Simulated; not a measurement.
# Mn3InC (Pm-3m): probes of nuclei, edges and cores, part 2 of 2

Aim: for Mn3InC (Pm-3m) in the cell below, make these runs: field gradients and densities at the nuclei; the cell as listed in the source.

DFT r²SCAN, scalar-relativistic, plane waves, PAW. The steps go on from the part before.

**3. The cell as listed in the source**

input.yaml reads:

```yaml
crystal:
  lattice:
    - [3.948665, 0.0, 0.0]
    - [0.0, 3.948665, 0.0]
    - [0.0, 0.0, 3.948665]
  atoms:
    - { symbol: Mn, position: [0.5, 0.0, 0.0], spin: 3.4 }
    - { symbol: Mn, position: [0.0, 0.0, 0.5], spin: 3.4 }
    - { symbol: Mn, position: [0.0, 0.5, 0.0], spin: 3.4 }
    - { symbol: In, position: [0.5, 0.5, 0.5] }
    - { symbol: C, position: [0.0, 0.0, 0.0] }
basis:
  ecutwfc: 500
  ecutrho_ratio: 4
kpoints:
  mp_grid: { grid: [10, 10, 10] }
hamiltonian:
  xc: r2scan
scf:
  occupations: { method: gaussian, width: 0.05 }
output:
  forces: true
  stress: true
  eigenvalues: true
  populations: true
  efg:
    contact_densities: true
    quadrupole_moments_barn: { Mn: 0.33, In: 0.772 }
magnetization:
  spin_polarized: true
```

The run is started by

```bash
$ dft run input.yaml --threads 2 --pin off --max-ram 5120MiB --backend cpu --events-out ev --progress --plain --runs-dir out
```

What it wrote:

```text
Warning: RAYON_NUM_THREADS=2 ignored (pool sized by the plan → 2); use --threads N
In: output.efg is read without spin–orbit coupling, which moves field gradients at and beside such atoms by some per cent and up to a factor of two; PAW files take it under magnetization.noncollinear and magnetization.spin_orbit
Engine: dft, x86_64-unknown-linux-gnu
Pseudopotentials: kind: paw
Pseudopotential: Mn, paw, valence charge 15, recommended cutoff 500 eV (meta_gga), Mn.paw
Pseudopotential: In, paw, valence charge 13, recommended cutoff 500 eV (meta_gga), In.paw
Pseudopotential: C, paw, valence charge 4, recommended cutoff 500 eV (meta_gga), C.paw
Functional definition: r2SCAN
  parameter k0 = 0.174
  parameter k1 = 0.065
  parameter a1 = 4.9479
  exchange = r2scan_x(k0 = k0, k1 = k1, a1 = a1)
  correlation = r2scan_c
Crystal: 5 atoms, lattice volume = 61.567 Å³
Basis set: ecut = 500 eV, 1551 PW (Γ), exchange–correlation on 120×120×120 points (64 copies of the dense FFT grid, shifted against one another)
Bands: 44, of which v1, the nominal top of the filled ones, is band 31 counted from 1 (30 counted from 0)
Symmetry: 48 space group operations
Space group: Pm-3m (ITA 221), of the structure as read, at distance tolerance 3.9e-5 Å
Magnetic group: BNS 221.92 (UNI 1594), of the structure as read, at distance tolerance 3.9e-5 Å
k-points: 56 of 1000
Non-local potential: Mn, projectors of the file, l = 0: 3, l = 1: 2, l = 2: 3, l = 3: 1
Non-local potential: In, projectors of the file, l = 0: 2, l = 1: 2, l = 2: 2, l = 3: 2
Non-local potential: C, projectors of the file, l = 0: 2, l = 1: 2, l = 2: 1
PAW form: soft (Blöchl's): semilocal exchange-correlation on the pseudo side does not see the compensation charge
PAW frozen core: Mn, regenerated for the run's functional (the file was generated under x = pbe(κ = 0.804, μ = 0.2195149727645171), c = pbe(β = 0.06672455060314922))
PAW frozen core: In, regenerated for the run's functional (the file was generated under x = pbe(κ = 0.804, μ = 0.2195149727645171), c = pbe(β = 0.06672455060314922))
PAW frozen core: C, regenerated for the run's functional (the file was generated under x = pbe(κ = 0.804, μ = 0.2195149727645171), c = pbe(β = 0.06672455060314922))
PAW one-centre angular grid: Mn, 590 points (default); XC on 160 Gauss nodes
PAW one-centre angular grid: In, 590 points (default); XC on 289 of its mesh's 2783 points in the sphere
PAW one-centre angular grid: C, 302 points (default); XC on 239 of its mesh's 2573 points in the sphere
Initial density: superposition of atomic densities (chi_scale 0.1, normalization cell, long waves kept (reshape's long-wave potential 0.01 eV rms))
Starting moments: Σ|m| = 10.2 μB on 3 of 5 sites
Initial wavefunctions: pseudopotential atomic-orbital guess
Functional: x = r2scan, c = r2scan; τ floored in thin density (d = 2e-4 eV/Å³)
SCF iter   1: F=—  HF=-17574.183513 eV  |F-HF|=—  |Δ(HF+E_count)|=         —  Δρ=4.59e-2 (↑3.65e-2 ↓4.59e-2)  dr2=4.73e0  dr2_τ=1.54e-1  dr2_m=2.80e-1  M=9.558 μB ∫|m|=10.165 μB  β_m=1.00  ethr=3.10e-3  ⟨swp⟩=6.6  Hψ=17478  notcnv=0  defer=2
Mixer restart at iter 1: flushing history
preconditioner: auto → Kerker (q_TF=auto, 2.731 Å⁻¹)  [metal: Δε(μ)=0.019 eV  Ē_g=11.663 eV  σ=0.050 eV  W_gap=0.21  n_scr=18 (ndim 8)  ℏωp=29.2 eV  f_vac=0.000  D(μ)=3.56/eV (n_scr^D=32)]
spin=Collinear: Kerker preconditioning applied to the charge; magnetization (m = ρ↑ − ρ↓) channel mixes plain (no charge-response kernel on spin).
SCF iter   2: F=—  HF=-17574.223071 eV  |F-HF|=—  |Δ(HF+E_count)|=   3.96e-2  Δρ=2.29e-2 (↑2.29e-2 ↓2.22e-2)  dr2=1.98e0  dr2_τ=1.17e-2  dr2_m=3.89e-2  M=9.545 μB ∫|m|=10.440 μB  β_m=1.00  ethr=3.10e-3  ⟨swp⟩=2.3  Hψ=8403  notcnv=0  defer=429  κ⁻¹=1.0e0(r=1)
SCF iter   3: F=—  HF=-17574.919907 eV  |F-HF|=—  |Δ(HF+E_count)|=   6.97e-1  Δρ=1.61e-2 (↑1.25e-2 ↓1.61e-2)  dr2=7.82e-1  dr2_τ=5.60e-3  dr2_m=3.60e-3  M=9.483 μB ∫|m|=10.542 μB  β_m=1.00  ethr=3.10e-3  ⟨swp⟩=2.0  Hψ=6291  notcnv=0  defer=430  κ⁻¹=1.1e-1(r=2)
SCF iter   4: F=—  HF=-17575.603113 eV  |F-HF|=—  |Δ(HF+E_count)|=   6.83e-1  Δρ=9.28e-3 (↑8.90e-3 ↓9.28e-3)  dr2=3.47e-1  dr2_τ=1.17e-3  dr2_m=2.51e-4  M=9.404 μB ∫|m|=10.494 μB  β_m=1.00  ethr=1.26e-3  ⟨swp⟩=2.3  Hψ=7085  notcnv=0  defer=426  κ⁻¹=2.9e-2(r=3)
SCF iter   5: F=—  HF=-17575.817185 eV  |F-HF|=—  |Δ(HF+E_count)|=   2.14e-1  Δρ=4.73e-3 (↑4.73e-3 ↓4.64e-3)  dr2=7.50e-2  dr2_τ=4.45e-4  dr2_m=7.74e-4  M=9.316 μB ∫|m|=10.429 μB  β_m=1.00  ethr=5.60e-4  ⟨swp⟩=3.0  Hψ=8214  notcnv=0  defer=432  κ⁻¹=3.2e-3(r=4)
SCF iter   6: F=—  HF=-17575.756057 eV  |F-HF|=—  |Δ(HF+E_count)|=         —  Δρ=4.62e-3 (↑4.62e-3 ↓2.91e-3)  dr2=1.79e-2  dr2_τ=3.75e-4  dr2_m=1.05e-3  M=9.244 μB ∫|m|=10.368 μB  β_m=1.00  ethr=1.21e-4  ⟨swp⟩=2.2  Hψ=7734  notcnv=0  defer=435
Mixer restart at iter 6: flushing history
SCF iter   7: F=—  HF=-17575.773897 eV  |F-HF|=—  |Δ(HF+E_count)|=   1.78e-2  Δρ=2.71e-3 (↑2.45e-3 ↓2.71e-3)  dr2=1.02e-2  dr2_τ=2.26e-4  dr2_m=1.35e-5  M=9.247 μB ∫|m|=10.366 μB  β_m=1.00  ethr=2.89e-5  ⟨swp⟩=2.4  Hψ=6912  notcnv=0  defer=435  κ⁻¹=1.0e0(r=1)
SCF iter   8: F=—  HF=-17575.797063 eV  |F-HF|=—  |Δ(HF+E_count)|=   2.32e-2  Δρ=1.22e-3 (↑1.03e-3 ↓1.22e-3)  dr2=2.35e-3  dr2_τ=3.53e-5  dr2_m=2.10e-5  M=9.259 μB ∫|m|=10.375 μB  β_m=1.00  ethr=1.64e-5  ⟨swp⟩=2.0  Hψ=8984  notcnv=0  defer=435  κ⁻¹=1.8e-1(r=2)
SCF iter   9: F=—  HF=-17575.801483 eV  |F-HF|=—  |Δ(HF+E_count)|=   4.42e-3  Δρ=5.38e-4 (↑4.56e-4 ↓5.38e-4)  dr2=4.56e-4  dr2_τ=5.12e-6  dr2_m=5.95e-6  M=9.272 μB ∫|m|=10.389 μB  β_m=1.00  ethr=3.80e-6  ⟨swp⟩=2.0  Hψ=9269  notcnv=0  defer=435  κ⁻¹=9.6e-3(r=3)
SCF iter  10: F=—  HF=-17575.801459 eV  |F-HF|=—  |Δ(HF+E_count)|=   2.32e-5  Δρ=4.73e-4 (↑4.10e-4 ↓4.73e-4)  dr2=3.54e-4  dr2_τ=4.09e-6  dr2_m=3.62e-6  M=9.273 μB ∫|m|=10.391 μB  β_m=1.00  ethr=7.36e-7  ⟨swp⟩=1.0  Hψ=4936  notcnv=0  defer=435  κ⁻¹=1.0e-3(r=4)
SCF iter  11: F=—  HF=-17575.801678 eV  |F-HF|=—  |Δ(HF+E_count)|=   2.18e-4  Δρ=1.30e-4 (↑9.20e-5 ↓1.30e-4)  dr2=2.14e-5  dr2_τ=4.76e-7  dr2_m=1.18e-6  M=9.276 μB ∫|m|=10.396 μB  β_m=1.00  ethr=5.71e-7  ⟨swp⟩=2.0  Hψ=9207  notcnv=0  defer=435  κ⁻¹=1.0e-4(r=5)
SCF iter  12: F=—  HF=-17575.801707 eV  |F-HF|=—  |Δ(HF+E_count)|=   2.92e-5  Δρ=1.12e-4 (↑1.12e-4 ↓8.81e-5)  dr2=1.78e-5  dr2_τ=1.19e-7  dr2_m=4.00e-7  M=9.277 μB ∫|m|=10.396 μB  β_m=1.00  ethr=3.45e-8  ⟨swp⟩=2.0  Hψ=8405  notcnv=0  defer=435  κ⁻¹=8.7e-5(r=6)
SCF iter  13: F=—  HF=-17575.801705 eV  |F-HF|=—  |Δ(HF+E_count)|=   1.35e-6  Δρ=8.73e-5 (↑6.81e-5 ↓8.73e-5)  dr2=1.14e-5  dr2_τ=1.08e-7  dr2_m=1.47e-7  M=9.277 μB ∫|m|=10.396 μB  β_m=1.00  ethr=2.87e-8  ⟨swp⟩=1.0  Hψ=4943  notcnv=0  defer=435  κ⁻¹=2.9e-5(r=7)
SCF iter  14: F=—  HF=-17575.801703 eV  |F-HF|=—  |Δ(HF+E_count)|=   2.76e-6  Δρ=2.89e-5 (↑1.82e-5 ↓2.89e-5)  dr2=9.47e-7  dr2_τ=1.45e-8  dr2_m=9.24e-8  M=9.277 μB ∫|m|=10.396 μB  β_m=1.00  ethr=1.83e-8  ⟨swp⟩=1.9  Hψ=5778  notcnv=0  defer=435  κ⁻¹=1.1e-5(r=8)
SCF iter  15: F=—  HF=-17575.801703 eV  |F-HF|=—  |Δ(HF+E_count)|=   3.33e-8  Δρ=9.76e-6 (↑7.79e-6 ↓9.76e-6)  dr2=1.13e-7  dr2_τ=2.31e-9  dr2_m=1.03e-8  M=9.276 μB ∫|m|=10.396 μB  β_m=1.00  ethr=1.53e-9  ⟨swp⟩=2.0  Hψ=6242  notcnv=0  defer=435  κ⁻¹=2.1e-6(r=8)
SCF iter  16: F=—  HF=-17575.801703 eV  |F-HF|=—  |Δ(HF+E_count)|=   1.63e-7  Δρ=4.48e-6 (↑4.48e-6 ↓3.38e-6)  dr2=1.82e-8  dr2_τ=2.45e-10  dr2_m=7.46e-10  M=9.276 μB ∫|m|=10.395 μB  β_m=1.00  ethr=1.83e-10  ⟨swp⟩=2.0  Hψ=8405  notcnv=0  defer=435  κ⁻¹=1.9e-6(r=8)
SCF iter  17: F=-17575.801703 eV  HF=-17575.801703 eV  |F-HF|=2.08e-8  |Δ(HF+E_count)|=   8.28e-8  Δρ=3.64e-6 (↑3.64e-6 ↓2.75e-6)  dr2=2.74e-8  dr2_τ=2.82e-10  dr2_m=2.46e-10  M=9.276 μB ∫|m|=10.395 μB  ethr=2.93e-11  ⟨swp⟩=8.2  Hψ=21336  notcnv=0
SCF 1 converged in 17 iterations: F = -17575.801703 eV  dr2 = 2.74e-8
this state was not tested for a lower state beside it, because the mixer in use, unlike msr1, does not test its closes by its own steps (another_mixer; see scf.mixing.algorithm and scf.lower_state_search)
SCF converged after 17 iterations
Magnetization: 9.2763 μB (35.6381 up, 26.3619 down)
Absolute magnetization: 10.3999 μB (∫|ρ↑−ρ↓|, with the PAW one-centre terms)
Spin contamination: 0.3289 ħ² per cell (⟨S²⟩ above its minimum at these occupations)
Per-site moments (μB) at R_I (Å): [(2.848028197199821, 0.81441215625), (2.848028197199822, 0.81441215625), (2.848028197199821, 0.81441215625), (-0.14755881461787326, 1.1517527167302664), (-0.20489879824572488, 0.81441215625)]
Free energy (F): -17575.801703 eV
Harris-Foulkes:  -17575.801703 eV  (|F-HF|=2.08e-8)
Internal energy: -17575.798701 eV  (E = F + TS)
E sigma→0 (E₀):  -17575.800202 eV
Entropy (-TS):   -0.003002 eV (-0.600 meV/atom)
Fermi energy:    16.972770 eV
--- Per-component energies (eV) ---
  E_band       = -616.673435
  E_kinetic    = 1254.691283
  E_local      = -6525.778193  (includes V_loc(G=0)·N_el)
  E_nonlocal   = 1134.263978
  E_hartree    = 2706.143676
  E_xc         = -580.575205
  E_vxc        = -661.500052  (∫ρ·V_xc dr)
  E_paw        = -8223.863949  (= ΣΔE_a)
  E_vpaw       = -1275.038209  (= ΣTr[D̂ρ^β])
  E_aug_tail   = -0.000001  (compensation charges beyond the density's cutoff)
  E_vtau       = 44.393342  (kinetic-family band-sum trace: ∫τ·v_τ [+ j·A + Jᵃ·Aᵃ] dr)
  E_ewald      = -7340.771933
  E_core_change = 0.091643  (= ΣΔE_core)
  E_smearing   = -0.003002  (= −TS)
  E_closure    = 0.000000  (closes the sum)
  Σ components = -17575.801703   (vs F -17575.801703, Δ=0.00e0)
--- Forces (eV/Å), atoms counted from 1 ---
  atom   1  Mn    -0.00000000    -0.00000000     0.00000000
  atom   2  Mn     0.00000000    -0.00000000    -0.00000000
  atom   3  Mn     0.00000000    -0.00000000     0.00000000
  atom   4  In     0.00000000     0.00000000     0.00000000
  atom   5  C     -0.00000000    -0.00000000     0.00000000
  max |Σ_I F_I| component: 1.36e-28 eV/Å
--- Stress (GPa, compression-positive) ---
       13.477716      -0.000000       0.000000
       -0.000000      13.477716       0.000000
        0.000000       0.000000      13.477716
  P = ⅓ Tr σ = 13.4777 GPa (134.777 kbar)
--- PAW observables at the nuclei: V_zz in 10²¹ V/m², potentials from the cell's mean, atoms counted from 1 ---
  atom   1  Mn V_zz =    -9.061940   η = 0.0000   by run symmetry: allowed   C_q = -72.3085 MHz
            electrostatic potential = -3036.909566 V   contact ρ = 87701.435307 e/Å³   contact ρ_s (e/Å³): all electrons -1.922716, valence +5.280814
  atom   2  Mn V_zz =    -9.061940   η = 0.0000   by run symmetry: allowed   C_q = -72.3085 MHz
            electrostatic potential = -3036.909566 V   contact ρ = 87701.435307 e/Å³   contact ρ_s (e/Å³): all electrons -1.922716, valence +5.280814
  atom   3  Mn V_zz =    -9.061940   η = 0.0000   by run symmetry: allowed   C_q = -72.3085 MHz
            electrostatic potential = -3036.909566 V   contact ρ = 87701.435307 e/Å³   contact ρ_s (e/Å³): all electrons -1.922716, valence +5.280814
  atom   4  In V_zz =    -0.000000   η = 0.0000   by run symmetry: forbidden   C_q = -0.0000 MHz
            electrostatic potential = -7945.911740 V   contact ρ = 1132272.193318 e/Å³   contact ρ_s (e/Å³): all electrons -12.482619, valence -11.708754
  atom   5  C  V_zz =    +0.000000   η = 0.0000   by run symmetry: forbidden
            electrostatic potential = -424.206080 V   contact ρ = 867.014169 e/Å³   contact ρ_s (e/Å³): all electrons -0.871577, valence -1.058657
--- Band table (eV; the first three rows and the last of 112) ---
  k-point 0 ↑: bands = ["-67.6560", "-67.6199", "-67.6199", "-35.2243", "-35.2243", "-35.2243", "-35.1550", "-35.1550", "-35.1550", "-35.0316", "-35.0316", "-35.0316", "1.5207", "1.5207", "1.5771", "1.5771", "1.5771", "2.6620", "7.8833", "12.4019", "12.4019", "12.4019", "12.6516", "12.6516", "13.2432", "13.2432", "13.2432", "14.4488", "14.4488", "14.4488", "14.8545", "14.8545", "15.3240", "15.5420", "15.5420", "15.5420", "19.2479", "19.8854", "19.8854", "19.8854", "22.3836", "22.3836", "27.0030", "27.0030"]
  k-point 1 ↑: bands = ["-67.6552", "-67.6207", "-67.6199", "-35.2222", "-35.2222", "-35.2212", "-35.1556", "-35.1556", "-35.1552", "-35.0351", "-35.0331", "-35.0331", "1.5238", "1.5325", "1.5777", "1.5777", "1.5781", "2.7334", "7.9400", "12.3652", "12.3652", "12.4143", "12.4278", "12.7089", "13.0068", "13.1547", "13.1547", "14.4280", "14.4759", "14.4759", "14.8533", "14.8694", "15.2798", "15.5421", "15.6502", "15.6502", "19.1717", "19.8566", "19.9857", "19.9857", "22.4072", "22.8841", "26.6139", "26.7639"]
  k-point 2 ↑: bands = ["-67.6529", "-67.6229", "-67.6199", "-35.2163", "-35.2163", "-35.2123", "-35.1575", "-35.1575", "-35.1556", "-35.0449", "-35.0372", "-35.0372", "1.5318", "1.5633", "1.5795", "1.5795", "1.5806", "2.9331", "8.0849", "11.7309", "12.2682", "12.2682", "12.4481", "12.7371", "12.8730", "12.9775", "12.9775", "14.3723", "14.4828", "14.4828", "14.6521", "14.8473", "15.1531", "15.5424", "15.9597", "15.9597", "19.1397", "19.8189", "20.2373", "20.2373", "22.4835", "24.0518", "25.7600", "26.2400"]
  k-point 55 ↓: bands = ["-63.1108", "-63.1108", "-63.1108", "-31.0826", "-30.7832", "-30.7832", "-30.6041", "-30.6041", "-30.6041", "-30.4437", "-30.4437", "-30.4437", "1.4751", "1.4751", "1.4751", "1.6744", "1.6744", "5.1228", "10.4213", "10.4213", "10.4213", "10.5976", "13.8616", "13.8616", "13.8616", "17.1770", "17.1770", "17.1770", "17.6043", "17.6043", "17.6043", "18.9773", "18.9773", "19.8937", "19.8937", "19.8937", "21.1423", "21.6194", "21.6194", "21.6194", "27.8381", "28.0833", "28.0833", "28.0833"]
--- Löwdin populations: 5 sites ---
  site symbol       q [e]    m [muB]
     0     Mn     14.2343     3.3450
     1     Mn     14.2343     3.3450
     2     Mn     14.2343     3.3450
     3     In     13.9826    -0.4214
     4      C      4.9822    -0.3036
  spilling = 0.005359 (of n_electrons = 62.000000)
```

It took 49 s on 2 threads of Intel Xeon Platinum 8259CL at 2.50GHz (Skylake/Cascade Lake), shared host; peak memory 0.84 GiB.

In short: volume 12.313 Å³/atom, pressure 13.48 GPa, no gap, moments in the atoms' spheres Mn 2.85; In -0.15; C -0.20 μB.

```
site  Vzz (10²¹ V/m²)     η  isotope  CQ (MHz)
 Mn1           -9.062  0.00     55Mn    -72.31
 Mn2           -9.062  0.00     55Mn    -72.31
 Mn3           -9.062  0.00     55Mn    -72.31
 In4            0.000  0.00    115In      0.00
  C5            0.000  0.00        -         -
```

**4. Summary of results**

The summary covers parts 1 to 2.

```
                            quantity                     value
              largest field gradient  -8.66 × 10²¹ V/m² at Mn1
largest field gradient (listed cell)  -9.06 × 10²¹ V/m² at Mn1
         pressure at the listed cell                  13.5 GPa
```

In words: At the listed cell this level shows 13.5 GPa: it wants a larger volume, 13.51 against 12.31 Å³/atom.
